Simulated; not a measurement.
# Te in [Kr] 4d10 5s2 5p4: an all-electron calculation

What are the levels of neutral tellurium, how large are its shells, and how does its energy divide?

Method: scalar-relativistic Kohn-Sham, PBE, spin-polarised, spherical densities, finite nucleus; open shells are filled with parallel spins first. Code: a radial shooting solver on a logarithmic mesh, Libxc functionals.

### 1 What is computed

| Quantity | Value |
| --- | --- |
| element | tellurium (Z = 52) |
| charge | 0 |
| electrons | 52 |
| configuration | [Kr] 4d10 5s2 5p4 |
| nuclear rms radius | 4.7423 fm |

The outer shells:

Te
```
[Kr] core
4d [↑↓][↑↓][↑↓][↑↓][↑↓]
5s [↑↓]
5p [↑↓][↑ ][↑ ]
```

### 2 The run

Settings of this run:

```text
Z 52
configuration [Kr] 4d10 5s2 5p4
relativity scalar-relativistic
functional pbe,pbe
spin polarised
nucleus finite rms 4.7423 fm
c 137.035999084
```

The run is started by

```bash
python run_ks.py task.json out
```

The same process makes all the runs of this session.

What does the calculation give?

The runs gave:

| quantity | value |
| --- | --- |
| total energy | -6794.29625 hartree |
| exchange-correlation share of it | 2.58 % |
| −T/E | 1.0477 |
| highest occupied level | 5p down, -5.199 eV |
| most extended occupied level | 5p down, <r> = 2.71 bohr |
| radius at density 0.001 e/bohr³ | 4.61 bohr |
| maxima of the radial density | 4 |
| ionisation energy, NIST | 9.010 (exp.) eV |

What this shows: The radial density shows 4 maxima for 5 occupied principal shells; where shells overlap, one shows as a shoulder or not at all. Relativity lifts −T/E to 1.048. Minus the highest eigenvalue, 5.199 eV, is 58 % of the tabulated ionisation energy (9.010 eV); the potential of a semilocal functional falls off too fast, so its top eigenvalue is too shallow. Open shells are spherical and high-spin; term and fine-structure splittings are not resolved. Spin-orbit splitting is averaged out at the scalar-relativistic level.

**Sources of the measured values.**

From NIST: ionisation energy of Te 9.00981 eV.

Cost: the run behind this took 0.3 s on one thread (processor not recorded).
